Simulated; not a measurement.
# CrH4 (triplet): a spread of methods and bases

How do the results and run time of CrH4 (triplet) respond when the settings are drawn wide?

Program: an electronic-structure code, Gaussian basis. Level of theory: the settings change from run to run. These are calculated values, not measurements.

1 further run of the same task is left out (it didn't finish).

## (1) The geometry

The geometry comes from an earlier relaxation with PBE-D4 in a triple-zeta def2 set; it is a stationary point.

5 atoms, charge 0, spin multiplicity 3.

Atoms are counted from 1 here; the program's logs count them from 0.

Bond lengths: Cr1–H2 1.598 Å, Cr1–H3 1.598 Å, Cr1–H4 1.598 Å, Cr1–H5 1.598 Å. Angles: H2–Cr1–H3 109.5°, H2–Cr1–H4 109.5°, H2–Cr1–H5 109.5°, H3–Cr1–H4 109.5°, H3–Cr1–H5 109.5°, H4–Cr1–H5 109.5°.

## (2) RPBE/def2-TZVP

Options: coordinates scaled by 1.25, a point charge of -1.00 e beside it, D3(BJ) dispersion.

File in.yaml:

```yaml
crystal:
  periodic: [false, false, false]
  atoms:
    - {symbol: Cr, position_ang: [0.000001, -0.000010, 0.000001]}
    - {symbol: H, position_ang: [0.012935, -0.021903, 1.997215]}
    - {symbol: H, position_ang: [1.878767, 0.012916, -0.677914]}
    - {symbol: H, position_ang: [-0.950584, 1.635251, -0.641742]}
    - {symbol: H, position_ang: [-0.941132, -1.626267, -0.677547]}
basis:
  gaussian: {orbitals: def2-TZVP, point_charges: [{charge: -1.00, position_ang: [4.867, -0.604, 0.986]}]}
magnetization: {spin_polarized: true, initial_magnetization: 2}
hamiltonian: {xc: {name: RPBE}, dispersion: d3bj}
scf: {omitted_lower_state_checks: [starts]}
output: {forces: true}
```

The run is started by

```console
$ dft run in.yaml --threads 2 --pin off --events-out ev --progress --plain --max-ram 4352MiB
```

Output:

```text
Functional definition: RPBE
  name "RPBE"
  cite "Hammer, Hansen & Nørskov, Phys. Rev. B 59, 7413 (1999) doi:10.1103/PhysRevB.59.7413"
  cite "Perdew, Burke & Ernzerhof, Phys. Rev. Lett. 77, 3865 (1996) doi:10.1103/PhysRevLett.77.3865"
  parameter kappa = 0.804
  parameter beta = 0.06672455060314922
  exchange = rpbe_x(kappa = kappa, mu = beta*pi^2/3)
  correlation = pbe_c(beta = beta)
these checks for a lower state are left out or cut short: starts
605 factors; their error is unknown
mean field evaluation 1: about -28463.9740 eV, gradient 7.4e1 eV
mean field evaluation 2: about -28315.1911 eV, gradient 1.6e2 eV
mean field evaluation 4: about -28383.2281 eV, gradient 1.6e2 eV
mean field evaluation 8: about -28480.6000 eV, gradient 6.1e-2 eV
mean field -28480.59105366 eV, -1046.6424163841 hartree, gradient 2.3e-5 eV, S^2 2.883597; 0 other end points of the search recorded, 0 dependent functions left out
the calculation of the forces begins
reference -28480.59109878 eV, -1046.6424180423 hartree; 15, 13 occupied and 54, 56 virtual orbitals, 605 factors
Total energy: -28481.10851408 eV, -1046.6614327037 hartree
Atom 0 at     0.000001    -0.000010     0.000001 Å, force     0.218346    -0.042472     0.100575 eV/Å
Atom 1 at     0.012935    -0.021903     1.997215 Å, force    -0.120501     0.031436    -1.597119 eV/Å
Atom 2 at     1.878767     0.012916    -0.677914 Å, force    -1.414462    -0.003060     0.480634 eV/Å
Atom 3 at    -0.950584     1.635251    -0.641742 Å, force     0.719030    -1.347895     0.516890 eV/Å
Atom 4 at    -0.941132    -1.626267    -0.677547 Å, force     0.698502     1.346317     0.539883 eV/Å
Dipole moment:     0.403474    -0.032957     0.029084 e Å
Checks for a lower state left out: starts
```

Wall time 2 s (2 threads of AMD EPYC 7R43, shared host).

Largest force 1.613 eV/Å, dipole 1.95 D, ⟨S²⟩ 2.884. The spin excess of 0.88 shows a contaminated determinant.

## (3) wB97M-V/def2-TZVP

Options: charge +1, multiplicity 2.

File in.yaml:

```yaml
crystal:
  periodic: [false, false, false]
  atoms:
    - {symbol: Cr, position_ang: [0.000001, -0.000008, 0.000001]}
    - {symbol: H, position_ang: [0.010348, -0.017522, 1.597772]}
    - {symbol: H, position_ang: [1.503013, 0.010333, -0.542332]}
    - {symbol: H, position_ang: [-0.760467, 1.308201, -0.513394]}
    - {symbol: H, position_ang: [-0.752906, -1.301014, -0.542038]}
basis:
  gaussian: {orbitals: def2-TZVP}
total_charge: 1
magnetization: {spin_polarized: true, initial_magnetization: 1}
hamiltonian: {xc: {name: wB97M-V}}
scf: {omitted_lower_state_checks: [starts]}
```

The command is unchanged.

Output (excerpt; [...] marks lines left out):

```text
Functional definition: wB97M-V
  name "wB97M-V"
  cite "Mardirossian & Head-Gordon, J. Chem. Phys. 144, 214110 (2016) doi:10.1063/1.4952647"
  cite "Becke, J. Chem. Phys. 107, 8554 (1997) doi:10.1063/1.475007"
  cite "Vydrov & Van Voorhis, J. Chem. Phys. 133, 244103 (2010) doi:10.1063/1.3521275"
  # Of w^i u^j: cxij and so on, Table III.
[...]
  gx(w, u) = 1 - cx + cx01*u + cx10*w
  gss(w, u) = css00 + css04*u^4 + css10*w + css20*w^2 + css43*w^4*u^3
  gos(w, u) = cos00 + cos10*w + (cos20 + cos21*u)*w^2 + (cos60 + cos61*u)*w^6
[...]
      + integral(e_c_pw_mod_opposite_spin*gos(b97_w_opposite, b97_u_opposite)) + vv10(b, c)
[...]
635 factors; their error is unknown
178 factors; integrals over basis functions are off by at most 2.4e-5 eV
[...]
mean field -28469.65334279 eV, -1046.2404629234 hartree, gradient 5.5e-6 eV, S^2 0.957267; 0 other end points of the search recorded, 0 dependent functions left out
reference -28469.65337938 eV, -1046.2404642681 hartree; 14, 13 occupied and 55, 56 virtual orbitals, 635 factors
Total energy: -28469.65337938 eV, -1046.2404642681 hartree
Checks for a lower state left out: starts
```

Wall time 21 s (2 threads of AMD EPYC 7R43, shared host).

⟨S²⟩ 0.957. The spin excess of 0.21 shows a contaminated determinant.

## (4) PBE/6-31G

Options: multiplicity 5, the search for lower states set to off.

Changes to in.yaml since step 3:

```diff
@@ -9,6 +9,5 @@
 basis:
-  gaussian: {orbitals: def2-TZVP}
-total_charge: 1
-magnetization: {spin_polarized: true, initial_magnetization: 1}
-hamiltonian: {xc: {name: wB97M-V}}
-scf: {omitted_lower_state_checks: [starts]}
+  gaussian: {orbitals: 6-31G}
+magnetization: {spin_polarized: true, initial_magnetization: 4}
+hamiltonian: {xc: {name: PBE}}
+scf: {lower_state_search: off}
```

Same command.

Output (excerpt; [...] marks lines left out):

```text
Functional definition: PBE
  name "PBE"
  cite "Perdew, Burke & Ernzerhof, Phys. Rev. Lett. 77, 3865 (1996) doi:10.1103/PhysRevLett.77.3865"
  parent pbe
[...]
402 factors; integrals over basis functions are off by at most 4.5e-4 eV
[...]
mean field -28470.38485787 eV, -1046.2673456068 hartree, gradient 8.1e-6 eV, S^2 6.060633; 0 other end points of the search recorded, 0 dependent functions left out
reference -28470.38492734 eV, -1046.2673481598 hartree; 16, 12 occupied and 21, 25 virtual orbitals, 402 factors
Total energy: -28470.38492734 eV, -1046.2673481598 hartree
Checks for a lower state left out: stability, starts, cluster_reference, orbital_swaps, neighbouring_geometries, increment
```

Run time: 1.2 s. Hardware: 2 threads of AMD EPYC 7R43, shared host.

⟨S²⟩ 6.061.

## (5) B97/STO-3G

Options: charge -1, multiplicity 2, a grid of angular degree 47, a point charge of 2.00 e beside it, the search for lower states set to full.

Changes to in.yaml since step 4:

```diff
@@ -9,5 +9,7 @@
 basis:
-  gaussian: {orbitals: 6-31G}
-magnetization: {spin_polarized: true, initial_magnetization: 4}
-hamiltonian: {xc: {name: PBE}}
-scf: {lower_state_search: off}
+  gaussian: {orbitals: STO-3G, final_grid: {core_spheres: 20, valence_spheres: 16, degree: 47}, point_charges: [{charge: 2.00, position_ang: [5.588, 0.485, -0.243]}]}
+total_charge: -1
+magnetization: {spin_polarized: true, initial_magnetization: 1}
+hamiltonian: {xc: {name: B97}}
+scf: {lower_state_search: full}
+output: {forces: true}
```

Same command.

Output (excerpt; [...] marks lines left out):

```text
Functional definition: B97
  name "B97"
  cite "Becke, J. Chem. Phys. 107, 8554 (1997) doi:10.1063/1.475007"
[...]
      + integral(e_c_pw_opposite_spin*poly(b97_u_opposite, cos0, cos1, cos2))
298 factors; integrals over basis functions are off by at most 8.5e-5 eV
[...]
mean field -28181.57747876 eV, -1035.6538701851 hartree, gradient 2.0e-7 eV, S^2 1.751430; 15 other end points of the search recorded, 0 dependent functions left out
[...]
reference -28181.57749125 eV, -1035.6538706440 hartree; 15, 14 occupied and 7, 8 virtual orbitals, 298 factors
Total energy: -28181.57749125 eV, -1035.6538706440 hartree
Atom 0 at     0.000001    -0.000008     0.000001 Å, force    -0.609852    -0.017534    -0.007008 eV/Å
Atom 1 at     0.010348    -0.017522     1.597772 Å, force     0.287500     0.020071     0.582562 eV/Å
Atom 2 at     1.503013     0.010333    -0.542332 Å, force     1.356648     0.058586    -0.265878 eV/Å
Atom 3 at    -0.760467     1.308201    -0.513394 Å, force     0.010247     0.571774    -0.155646 eV/Å
Atom 4 at    -0.752906    -1.301014    -0.542038 Å, force    -0.005030    -0.537455    -0.174993 eV/Å
Dipole moment:    -0.225166    -0.030102    -0.039897 e Å
```

Wall time 28 s (2 threads of AMD EPYC 7R43, shared host).

Largest force 1.384 eV/Å, ⟨S²⟩ 1.751. The spin excess of 1.00 shows a contaminated determinant.

## (6) LC-wPBE/STO-3G

Options: coordinates scaled by 0.92, density fitting with def2-universal-jkfit.

File in.yaml:

```yaml
crystal:
  periodic: [false, false, false]
  atoms:
    - {symbol: Cr, position_ang: [0.000001, -0.000007, 0.000001]}
    - {symbol: H, position_ang: [0.009520, -0.016120, 1.469951]}
    - {symbol: H, position_ang: [1.382772, 0.009506, -0.498945]}
    - {symbol: H, position_ang: [-0.699630, 1.203545, -0.472322]}
    - {symbol: H, position_ang: [-0.692673, -1.196932, -0.498675]}
basis:
  gaussian: {orbitals: STO-3G, fitting: {mean_field: def2-universal-jkfit}}
magnetization: {spin_polarized: true, initial_magnetization: 2}
hamiltonian: {xc: {name: LC-wPBE}}
scf: {omitted_lower_state_checks: [starts]}
output: {forces: true}
```

Launched as before.

Output (excerpt; [...] marks lines left out):

```text
Functional definition: LC-wPBE
  name "LC-wPBE"
  cite "Vydrov & Scuseria, J. Chem. Phys. 125, 234109 (2006) doi:10.1063/1.2409292"
  cite "Heyd & Scuseria, J. Chem. Phys. 120, 7274 (2004) doi:10.1063/1.1668634"
  cite "Ernzerhof & Perdew, J. Chem. Phys. 109, 3313 (1998) doi:10.1063/1.476928"
  cite "Perdew, Burke & Ernzerhof, Phys. Rev. Lett. 77, 3865 (1996) doi:10.1103/PhysRevLett.77.3865"
  parent pbe
[...]
336 factors; integrals over basis functions are off by at most 1.3e-2 eV
336 factors; integrals over basis functions are off by at most 3.5e-7 eV
[...]
mean field -28177.25237265 eV, -1035.4949254673 hartree, gradient 1.7e-5 eV, S^2 2.032031; 0 other end points of the search recorded, 0 dependent functions left out
[...]
reference -28177.25237265 eV, -1035.4949254674 hartree; 15, 13 occupied and 7, 9 virtual orbitals, 336 factors
Total energy: -28177.25237265 eV, -1035.4949254674 hartree
Atom 0 at     0.000001    -0.000007     0.000001 Å, force    -0.000138     0.000082     0.000015 eV/Å
Atom 1 at     0.009520    -0.016120     1.469951 Å, force     0.011722    -0.019797     1.805337 eV/Å
Atom 2 at     1.382772     0.009506    -0.498945 Å, force     1.698370     0.011657    -0.612801 eV/Å
Atom 3 at    -0.699630     1.203545    -0.472322 Å, force    -0.859244     1.478080    -0.580077 eV/Å
Atom 4 at    -0.692673    -1.196932    -0.498675 Å, force    -0.850710    -1.470022    -0.612474 eV/Å
Dipole moment:     0.000005    -0.000009    -0.000002 e Å
Checks for a lower state left out: starts
```

Run time: 1.1 s. Hardware: 2 threads of AMD EPYC 7R43, shared host.

Largest force 1.806 eV/Å, dipole 0.00 D, ⟨S²⟩ 2.032.

## (7) The runs in one table

```csv
level,charge,multiplicity,geometry,functions,energy (eV),time
RPBE/def2-TZVP,0,3,"scaled, point charge",69,-28481.109,2 s
wB97M-V/def2-TZVP,1,2,relaxed,69,-28469.653,21 s
PBE/6-31G,0,5,relaxed,37,-28470.385,1.2 s
B97/STO-3G,-1,2,"relaxed, point charge",22,-28181.577,28 s
LC-wPBE/STO-3G,0,3,scaled,22,-28177.252,1.1 s
```

## (8) Outcome

| quantity | value |
| --- | --- |
| runs | 5 |
| quickest | LC-wPBE/STO-3G, 1.1 s |
| slowest | B97/STO-3G, 28 s |

What this shows: The runs differ in state or geometry as well as level, so their energies can't be set against each other. B97/STO-3G took 24 times as long as LC-wPBE/STO-3G. The jobs differ in tasks and options as well as level.
